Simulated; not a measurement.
# Cu on a SiC(100) slab cut from the P6_3mc phase: a probe moved over the surface at fixed height, part 2 of 4

A grid of calculations on Cu on a SiC(100) slab cut from the P6_3mc phase (16 atoms of substrate and one adsorbate in a 2 × 1 cell), to see where the energy is lowest and how it rises around there.

DFT PBE+D3(BJ), scalar-relativistic, plane waves, PAW.

## Step 5: The run at (0/6, 4/6) of the map's two axes

File input.yaml:

```yaml
crystal:
  lattice:
    - [6.1399130002, 0.0, 0.0]
    - [0.0, 5.038179463, 0.0]
    - [0.0, 0.0, 20.5689664841]
  atoms:
    - { symbol: Si, position: [0.0, 0.99540062, 0.1944677193] }
    - { symbol: Si, position: [0.5, 0.99540062, 0.1944677193] }
    - { symbol: C, position: [0.0, 0.61959938, 0.1944677193] }
    - { symbol: C, position: [0.5, 0.61959938, 0.1944677193] }
    - { symbol: Si, position: [0.25, 0.49540062, 0.2375530199] }
    - { symbol: Si, position: [0.75, 0.49540062, 0.2375530199] }
    - { symbol: C, position: [0.25, 0.11959938, 0.2375530199] }
    - { symbol: C, position: [0.75, 0.11959938, 0.2375530199] }
    - { symbol: Si, position: [0.25, 0.993864122, 0.3280224332] }
    - { symbol: Si, position: [0.75, 0.993864122, 0.3280224332] }
    - { symbol: C, position: [0.25, 0.6246697045, 0.3281616961] }
    - { symbol: C, position: [0.75, 0.6246697045, 0.3281616961] }
    - { symbol: Si, position: [0.0, 0.4648708404, 0.3547612937] }
    - { symbol: Si, position: [0.5, 0.4648708404, 0.3547612937] }
    - { symbol: C, position: [0.0, 0.1223800478, 0.3631182194] }
    - { symbol: C, position: [0.5, 0.1223800478, 0.3631182194] }
    - { symbol: Cu, position: [0.0, 0.7890467144, 0.4992456229], spin: 1.0 }
basis:
  ecutwfc: 420
kpoints:
  mp_grid: { grid: [5, 5, 1] }
hamiltonian:
  xc: pbe
  pseudopotentials: { kind: paw, paw: { folder: soft_1 } }
  dispersion: d3bj
scf:
  occupations: { method: gaussian, width: 0.05 }
output:
  forces: true
  eigenvalues: true
  populations: true
magnetization:
  spin_polarized: true
efield:
  axis: 3
  dipole_correction: true
  ramp_width: 0.04
```

On the command line:

```
$ dft run input.yaml --threads 4 --pin off --max-ram 12288MiB --backend cpu --events-out ev --progress --plain --runs-dir out
```

The log of the run, shortened:

```text
Warning: RAYON_NUM_THREADS=4 ignored (pool sized by the plan → 4); use --threads N
[...]
Pseudopotentials: kind: paw
Pseudopotential: Si, paw, valence charge 4, recommended cutoff 420 eV (normal), <dir>
Pseudopotential: C, paw, valence charge 4, recommended cutoff 420 eV (normal), <dir>
Pseudopotential: Cu, paw, valence charge 19, recommended cutoff 420 eV (normal), <dir>
Functional definition: PBE
[...]
Crystal: 17 atoms, lattice volume = 636.280 Å³
[...]
     3      C      4.8259     0.0089
     4     Si      3.0159     0.0029
     5     Si      3.0159     0.0029
     6      C      4.9019     0.0042
     7      C      4.9019     0.0042
     8     Si      2.9337     0.0006
     9     Si      2.9337     0.0006
    10      C      4.9418     0.0101
    11      C      4.9418     0.0101
    12     Si      3.0183     0.0510
    13     Si      2.9628    -0.0013
    14      C      4.9178     0.0860
    15      C      4.9164     0.0086
    16     Cu     18.9215     0.7192
  spilling = 0.009944 (of n_electrons = 83.000000)
```

Wall time 59 s (4 threads of Arm Neoverse V1, shared host); peak memory 1.4 GiB.

Read from this run: gap on the mesh 0.16 eV (a mesh can miss band crossings, so it may be none); dipole along +c 0.080 e·Å per cell.

## Step 6: Grid point (0/6, 1/6) of the map's two axes

input.yaml: that of step 5 with these lines changed.

```diff
@@ -22,3 +22,3 @@
     - { symbol: C, position: [0.5, 0.1223800478, 0.3631182194] }
-    - { symbol: Cu, position: [0.0, 0.7890467144, 0.4992456229], spin: 1.0 }
+    - { symbol: Cu, position: [0.0, 0.2890467144, 0.4992456229], spin: 1.0 }
 basis:
```

On the command line:

```
$ dft run input.yaml --threads 4 --pin off --max-ram 12288MiB --backend cpu --events-out ev --progress --plain --runs-dir out
```

The log of the run:

```text
[... 56 lines left out ...]
SCF 1 converged in 23 iterations: F = -13712.937132 eV  dr2 = 2.50e-10
SCF converged after 23 iterations
Magnetization: 0.9891 μB (41.9946 up, 41.0054 down)
Absolute magnetization: 1.0522 μB (∫|ρ↑−ρ↓|, with the PAW one-centre terms)
Spin contamination: 0.0051 ħ² per cell (⟨S²⟩ above its minimum at these occupations)
Per-site moments (μB) at R_I (Å): [(0.003471676994863645, 0.7753562034829279), (0.01826883603810218, 0.7753562034829279), (0.003793509558782118, 0.7753562034829279), (0.013024044017721026, 0.7753562034829279), (0.0007493159517370461, 0.7753562034829279), (0.0007493159517370463, 0.7753562034829279), (0.005798031833445039, 0.7753562034829279), (0.005798031833445049, 0.7753562034829279), (0.001718008812534905, 0.7489474907699863), (0.0017180088125348968, 0.7489474907699863), (0.003240013188337805, 0.7497616013981414), (0.0032400131883377954, 0.7497616013981414), (-0.00022336378132567942, 0.7153041840843902), (-5.27336649445236e-6, 0.7153041840843902), (0.07773659789657929, 0.7153041840843902), (0.005080303608709009, 0.7153041840843902), (0.2788552134604304, 1.205819442748952)]
Free energy (F): -13712.937132 eV
Harris-Foulkes:  -13712.937132 eV  (|F-HF|=3.09e-11)
Internal energy: -13712.936229 eV  (E = F + TS)
E sigma→0 (E₀):  -13712.936680 eV
Entropy (-TS):   -0.000902 eV (-0.053 meV/atom)
Fermi energy:    -0.190586 eV
Dipole field:    D = 0.019663 V/Å  (p = 0.069140 e·Å, saw-weighted, corrected)
Work function:   Φ+ = 4.3067 eV   Φ− = 4.7111 eV
Levels:          The Fermi level and band energies are counted from a zero that moves with the ramp; work functions are not
--- Per-component energies (eV) ---
  E_band       = -1077.911211
  E_kinetic    = 1302.203416
  E_local      = -35108.999409  (includes V_loc(G=0)·N_el)
  E_nonlocal   = 1276.451459
  E_hartree    = 16616.378685
  E_xc         = -898.418995
  E_vxc        = -936.553521  (∫ρ·V_xc dr)
  E_paw        = -6722.499510  (= ΣΔE_a)
  E_vpaw       = -844.339082  (= ΣTr[D̂ρ^β])
  E_aug_tail   = 0.001398  (compensation charges beyond the density's cutoff)
  E_efield     = 0.000680  (sawtooth field / dipole correction)
  E_vefield    = 0.567007  (∫n·V_field dr)
  E_ewald      = 9825.499399
  E_disp       = -3.553352  (pairwise vdW)
  E_smearing   = -0.000902  (= −TS)
  E_closure    = -0.000000  (closes the sum)
  Σ components = -13712.937132   (vs F -13712.937132, Δ=0.00e0)
--- Forces (eV/Å), atoms counted from 1 ---
  atom   1  Si     0.00000000    -2.22502980     2.11563933
  atom   2  Si     0.00000000    -2.07465958     1.92526830
  atom   3  C      0.00000000     1.26796170     1.32456826
  atom   4  C      0.00000000     1.10483359     1.35263967
  atom   5  Si     0.09175800     0.76633966    -2.56318995
  atom   6  Si    -0.09175800     0.76633966    -2.56318995
  atom   7  C     -0.09996308     0.25622552    -0.76759354
  atom   8  C      0.09996308     0.25622552    -0.76759354
  atom   9  Si     0.18465670    -0.20013113    -0.12570130
  atom  10  Si    -0.18465670    -0.20013113    -0.12570130
  atom  11  C     -0.05195915    -0.04626089    -0.04282837
  atom  12  C      0.05195915    -0.04626089    -0.04282837
  atom  13  Si     0.00000000     0.67696281     1.01086494
  atom  14  Si     0.00000000     0.05915860     0.10336232
  atom  15  C      0.00000000    -0.41264668     0.28434894
  atom  16  C      0.00000000    -0.02320050     0.04787349
  atom  17  Cu     0.00000000     0.07428051    -1.16594120
  max |Σ_I F_I| component: 6.98e-6 eV/Å
--- Band table (eV; the first three rows and the last of 18) ---
  k-point 0 ↑: bands = ["-110.9928", "-68.4937", "-68.4244", "-68.3479", "-16.1968", "-14.1512", "-13.6957", "-12.6834", "-12.5453", "-11.7944", "-11.2796", "-10.9578", "-9.4345", "-8.4715", "-8.2780", "-8.1671", "-7.1878", "-6.8421", "-6.6839", "-6.4230", "-5.5193", "-5.3343", "-4.9832", "-4.9573", "-4.4006", "-4.2450", "-3.9579", "-2.9225", "-2.8036", "-2.7335", "-2.3651", "-2.2681", "-2.0576", "-1.5736", "-1.4544", "-1.3552", "-1.3259", "-1.2653", "-1.2370", "-0.9396", "-0.8924", "-0.5496", "0.2604", "0.4874", "1.7062", "1.8820", "2.5173", "2.8785", "3.3203", "3.3765", "3.6299", "3.8925", "4.1427", "4.1985", "4.3979", "4.8388", "5.2051", "5.2338", "5.4751"]
  k-point 1 ↑: bands = ["-110.9928", "-68.4937", "-68.4244", "-68.3479", "-16.0106", "-14.0281", "-13.5468", "-13.2677", "-12.4927", "-11.9268", "-11.5032", "-11.2043", "-8.8199", "-8.6655", "-8.5331", "-8.1680", "-7.7701", "-7.1588", "-5.9562", "-5.7602", "-5.6962", "-5.1223", "-4.9490", "-4.3101", "-4.2699", "-3.5729", "-3.5521", "-3.1397", "-2.8848", "-2.7806", "-2.5048", "-2.4372", "-2.1129", "-1.4822", "-1.4314", "-1.3258", "-1.3238", "-1.2697", "-1.2288", "-1.0963", "-1.0877", "-0.5330", "-0.0521", "0.4888", "1.4088", "1.6707", "2.5239", "3.0446", "3.2051", "3.5223", "3.6597", "3.8531", "4.0704", "4.5001", "4.5701", "4.6299", "4.7368", "4.9588", "5.3555"]
  k-point 2 ↑: bands = ["-110.9928", "-68.4937", "-68.4244", "-68.3479", "-15.4848", "-14.4994", "-13.3884", "-13.1684", "-12.4263", "-12.3316", "-12.2628", "-11.1015", "-9.1919", "-9.0469", "-8.5406", "-8.0401", "-7.7437", "-6.9233", "-6.3377", "-4.6658", "-4.5748", "-4.3050", "-4.2013", "-4.1872", "-3.9407", "-3.9040", "-3.5282", "-3.1625", "-3.1254", "-2.9179", "-2.6663", "-2.4017", "-2.0474", "-1.6002", "-1.4962", "-1.4201", "-1.3255", "-1.3020", "-1.2750", "-1.2604", "-0.9340", "-0.4974", "-0.0454", "0.2939", "0.9106", "1.3566", "2.9110", "2.9722", "3.1699", "3.3305", "3.4710", "3.7117", "4.1890", "4.2422", "4.2546", "4.6325", "4.8287", "4.8355", "5.1570"]
  k-point 8 ↓: bands = ["-110.9761", "-68.4477", "-68.4015", "-68.3363", "-14.9718", "-14.3802", "-14.0052", "-13.4530", "-12.9074", "-12.4140", "-11.9829", "-11.5476", "-8.4305", "-7.7365", "-7.7142", "-7.0822", "-6.9220", "-6.4412", "-6.3408", "-5.7545", "-5.4938", "-5.1157", "-5.0105", "-4.6585", "-4.4448", "-4.1309", "-3.5890", "-3.4802", "-3.3287", "-3.1135", "-2.6990", "-2.6348", "-2.2189", "-1.7315", "-1.3323", "-1.2163", "-1.1800", "-1.1523", "-1.1263", "-1.0597", "-0.9464", "0.0955", "0.2164", "0.4797", "1.0635", "1.4282", "3.3139", "3.7262", "3.8390", "4.0932", "4.1638", "4.3987", "4.6385", "4.8282", "4.9294", "5.3067", "5.4439", "5.5639", "5.7164"]
--- Löwdin populations: 17 sites ---
  site symbol       q [e]    m [muB]
     0     Si      3.0934     0.0155
     1     Si      3.1138     0.0937
     2      C      4.8268     0.0072
     3      C      4.8290     0.0204
     4     Si      3.0156     0.0025
     5     Si      3.0156     0.0025
     6      C      4.9010     0.0070
     7      C      4.9010     0.0070
     8     Si      2.9317     0.0047
     9     Si      2.9317     0.0047
    10      C      4.9447     0.0049
    11      C      4.9447     0.0049
    12     Si      3.0102     0.0007
    13     Si      2.9662    -0.0001
    14      C      4.9163     0.1506
    15      C      4.9174     0.0088
    16     Cu     18.9014     0.6314
  spilling = 0.010115 (of n_electrons = 83.000000)
```

Run time: 59 s. Hardware: 4 threads of Arm Neoverse V1, shared host; peak memory 1.4 GiB.

Read from this run: work function 4.31 eV (top face), 4.71 eV (bottom face); gap on the mesh 0.11 eV, too small against the smearing to count; dipole along +c 0.069 e·Å per cell.

[end of part 2 of 4]
